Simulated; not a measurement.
# W2N3: interstitial O

What does interstitial O do to the electrons of W2N3 (Cm host)? The defect is relaxed in a supercell and its densities are compared with the perfect crystal's.

Computed with an electronic-structure code (DFT PBE, scalar-relativistic, plane waves, PAW, unless a step's input says otherwise).

## (1) The structure to begin with

The structure is monoclinic, space group Cm (No. 8). The conventional cell has a = 5.003 Å, b = 8.612 Å, c = 5.353 Å, α = 90.00°, β = 108.35°, γ = 90.00°. W (site symmetry 1) is surrounded by 6 N at 2.09 to 2.13 Å. Around W (site symmetry m) lie 6 N at 2.07 to 2.09 Å. W (site symmetry m) is surrounded by 6 N at 1.98 to 2.11 Å. N (site symmetry m) has 4 W at 1.98 to 2.11 Å in its first shell of neighbours. N (site symmetry 1) is surrounded by 4 W at 2.01 to 2.13 Å. Around N (site symmetry 1) lie 4 W at 2.09 to 2.11 Å. Around N (site symmetry m) lie 4 W at 2.09 to 2.11 Å.

Structure file:

```
CELL_PARAMETERS angstrom
7.50504 -4.30584 0.00000
0.00000 8.61168 0.00000
-3.36938 0.00000 10.16096
ATOMIC_POSITIONS crystal
W 0.22523 0.44408 0.00454
W 0.22523 0.44408 0.50454
W 0.55856 0.11075 0.00454
W 0.55856 0.11075 0.50454
W 0.89189 0.77741 0.00454
W 0.89189 0.77741 0.50454
W 0.21501 0.10751 0.49214
W 0.21501 0.10751 0.99214
W 0.54834 0.77417 0.49214
W 0.54834 0.77417 0.99214
W 0.88168 0.44084 0.49214
W 0.88168 0.44084 0.99214
W 0.22523 0.78115 0.00454
W 0.22523 0.78115 0.50454
W 0.55856 0.44781 0.00454
W 0.55856 0.44781 0.50454
W 0.89189 0.11448 0.00454
W 0.89189 0.11448 0.50454
W 0.00544 0.50272 0.26070
W 0.00544 0.50272 0.76070
W 0.33877 0.16939 0.26070
W 0.33877 0.16939 0.76070
W 0.67211 0.83605 0.26070
W 0.67211 0.83605 0.76070
N 0.27079 0.63540 0.37493
N 0.27079 0.63540 0.87493
N 0.60412 0.30206 0.37493
N 0.60412 0.30206 0.87493
N 0.93746 0.96873 0.37493
N 0.93746 0.96873 0.87493
N 0.28101 0.30701 0.37357
N 0.28101 0.30701 0.87357
N 0.61434 0.97367 0.37357
N 0.61434 0.97367 0.87357
N 0.94768 0.64034 0.37357
N 0.94768 0.64034 0.87357
N 0.28101 0.97400 0.37357
N 0.28101 0.97400 0.87357
N 0.61434 0.64067 0.37357
N 0.61434 0.64067 0.87357
N 0.94768 0.30734 0.37357
N 0.94768 0.30734 0.87357
N 0.05181 0.68406 0.12528
N 0.05181 0.68406 0.62528
N 0.38514 0.35073 0.12528
N 0.38514 0.35073 0.62528
N 0.71848 0.01739 0.12528
N 0.71848 0.01739 0.62528
N 0.06422 0.03211 0.12646
N 0.06422 0.03211 0.62646
N 0.39755 0.69878 0.12646
N 0.39755 0.69878 0.62646
N 0.73088 0.36544 0.12646
N 0.73088 0.36544 0.62646
N 0.05181 0.36775 0.12528
N 0.05181 0.36775 0.62528
N 0.38514 0.03442 0.12528
N 0.38514 0.03442 0.62528
N 0.71848 0.70108 0.12528
N 0.71848 0.70108 0.62528
```

The runs take a perfect supercell of 60 atoms; the defect goes to fractional position (0.333, 0.500, 0.750).

## (2) The perfect supercell

Input file input.yaml:

```yaml
crystal:
  lattice:
    - [7.505041, -4.30584, 0.0]
    - [0.0, 8.611679, 0.0]
    - [-3.369379, 0.0, 10.160965]
  atoms:
    - { symbol: W, position: [0.225229, 0.444081, 0.004536] }
    - { symbol: W, position: [0.225229, 0.444081, 0.504536] }
    - { symbol: W, position: [0.558562, 0.110748, 0.004536] }
    - { symbol: W, position: [0.558562, 0.110748, 0.504536] }
    - { symbol: W, position: [0.891895, 0.777415, 0.004536] }
    - { symbol: W, position: [0.891895, 0.777415, 0.504536] }
    - { symbol: W, position: [0.215009, 0.107505, 0.492143] }
    - { symbol: W, position: [0.215009, 0.107505, 0.992143] }
    - { symbol: W, position: [0.548343, 0.774171, 0.492143] }
    - { symbol: W, position: [0.548343, 0.774171, 0.992143] }
    - { symbol: W, position: [0.881676, 0.440838, 0.492143] }
    - { symbol: W, position: [0.881676, 0.440838, 0.992143] }
    - { symbol: W, position: [0.225229, 0.781148, 0.004536] }
    - { symbol: W, position: [0.225229, 0.781148, 0.504536] }
    - { symbol: W, position: [0.558562, 0.447814, 0.004536] }
    - { symbol: W, position: [0.558562, 0.447814, 0.504536] }
    - { symbol: W, position: [0.891895, 0.114481, 0.004536] }
    - { symbol: W, position: [0.891895, 0.114481, 0.504536] }
    - { symbol: W, position: [0.005441, 0.50272, 0.260696] }
    - { symbol: W, position: [0.005441, 0.50272, 0.760696] }
    - { symbol: W, position: [0.338774, 0.169387, 0.260696] }
    - { symbol: W, position: [0.338774, 0.169387, 0.760696] }
    - { symbol: W, position: [0.672107, 0.836054, 0.260696] }
    - { symbol: W, position: [0.672107, 0.836054, 0.760696] }
    - { symbol: "N", position: [0.270791, 0.635395, 0.374932] }
    - { symbol: "N", position: [0.270791, 0.635395, 0.874932] }
    - { symbol: "N", position: [0.604124, 0.302062, 0.374932] }
    - { symbol: "N", position: [0.604124, 0.302062, 0.874932] }
    - { symbol: "N", position: [0.937457, 0.968729, 0.374932] }
    - { symbol: "N", position: [0.937457, 0.968729, 0.874932] }
    - { symbol: "N", position: [0.28101, 0.307006, 0.373566] }
    - { symbol: "N", position: [0.28101, 0.307006, 0.873566] }
    - { symbol: "N", position: [0.614343, 0.973673, 0.373566] }
    - { symbol: "N", position: [0.614343, 0.973673, 0.873566] }
    - { symbol: "N", position: [0.947677, 0.640339, 0.373566] }
    - { symbol: "N", position: [0.947677, 0.640339, 0.873566] }
    - { symbol: "N", position: [0.28101, 0.974004, 0.373566] }
    - { symbol: "N", position: [0.28101, 0.974004, 0.873566] }
    - { symbol: "N", position: [0.614343, 0.640671, 0.373566] }
    - { symbol: "N", position: [0.614343, 0.640671, 0.873566] }
    - { symbol: "N", position: [0.947677, 0.307337, 0.373566] }
    - { symbol: "N", position: [0.947677, 0.307337, 0.873566] }
    - { symbol: "N", position: [0.051811, 0.684059, 0.125281] }
    - { symbol: "N", position: [0.051811, 0.684059, 0.625281] }
    - { symbol: "N", position: [0.385144, 0.350726, 0.125281] }
    - { symbol: "N", position: [0.385144, 0.350726, 0.625281] }
    - { symbol: "N", position: [0.718478, 0.017393, 0.125281] }
    - { symbol: "N", position: [0.718478, 0.017393, 0.625281] }
    - { symbol: "N", position: [0.064218, 0.032109, 0.126464] }
    - { symbol: "N", position: [0.064218, 0.032109, 0.626464] }
    - { symbol: "N", position: [0.397551, 0.698775, 0.126464] }
    - { symbol: "N", position: [0.397551, 0.698775, 0.626464] }
    - { symbol: "N", position: [0.730884, 0.365442, 0.126464] }
    - { symbol: "N", position: [0.730884, 0.365442, 0.626464] }
    - { symbol: "N", position: [0.051811, 0.367752, 0.125281] }
    - { symbol: "N", position: [0.051811, 0.367752, 0.625281] }
    - { symbol: "N", position: [0.385144, 0.034418, 0.125281] }
    - { symbol: "N", position: [0.385144, 0.034418, 0.625281] }
    - { symbol: "N", position: [0.718478, 0.701085, 0.125281] }
    - { symbol: "N", position: [0.718478, 0.701085, 0.625281] }
basis:
  ecutwfc: 420
  fft_grid_basis: typed
kpoints:
  mp_grid: { grid: [2, 2, 1] }
hamiltonian:
  xc: pbe
  pseudopotentials: { kind: paw }
scf:
  occupations: { method: gaussian, width: 0.05 }
output:
  forces: true
  stress: false
  eigenvalues: true
  bader: false
  write_density: true
  volumetric_format: npy
```

On the command line:

```bash
dft run input.yaml --threads 8 --pin off --max-ram 16384MiB --backend cpu --events-out ev --progress --plain --runs-dir out
```

The program printed, cut to the lines that bear on the results:

```text
Warning: the atoms were moved onto the symmetric positions of the space group found under crystal.symmetry.tolerance 1.0e-5 (fractional; no operation is sought that the atoms, as they stand in a round, miss by more than twice it, and no atom is moved by as much as it), and the run uses [...]
Warning: RAYON_NUM_THREADS=8 ignored (pool sized by the plan → 8); use --threads N
[...]
Pseudopotentials: kind: paw
Pseudopotential: W, paw, valence charge 14, recommended cutoff 420 eV (normal), W.paw
Pseudopotential: N, paw, valence charge 5, recommended cutoff 420 eV (normal), N.paw
Functional definition: PBE
[...]
Crystal: 60 atoms, lattice volume = 656.713 Å³
Basis set: ecut = 420 eV, 12829 PW (Γ), exchange–correlation on 120×120×144 points (8 copies of the dense FFT grid, shifted against one another)
[...]
SCF iter  11: F=-263086.502547 eV  HF=-263086.502547 eV  |F-HF|=6.40e-10  |Δ(HF+E_count)|=   1.04e-8  Δρ=1.30e-6  dr2=1.25e-8  ethr=1.94e-11  ⟨swp⟩=12.3  Hψ=3469  notcnv=0
[...]
SCF converged after 11 iterations
Free energy (F): -263086.502547 eV
[...]
E sigma→0 (E₀):  -263086.502544 eV
Entropy (-TS):   -0.000007 eV (-0.000 meV/atom)
Fermi energy:    16.770488 eV
[...]
--- Forces (eV/Å), atoms counted from 1 ---
  atom   1  W      0.03280236     0.02398866    -0.12880119
  atom   2  W      0.03280236     0.02398866    -0.12880119
  atom   3  W      0.03280236     0.02398866    -0.12880119
  atom   4  W      0.03280236     0.02398866    -0.12880119
  atom   5  W      0.03280236     0.02398866    -0.12880119
  atom   6  W      0.03280236     0.02398866    -0.12880119
  atom   7  W     -0.06624355     0.00000000    -0.14347563
  atom   8  W     -0.06624355     0.00000000    -0.14347563
[...]
--- Band table (eV) ---
[...]
```

It took 7.4 s on 8 threads of Arm Neoverse V2, shared host; peak memory 2.9 GiB.

(Continued in part 2 of 4.)
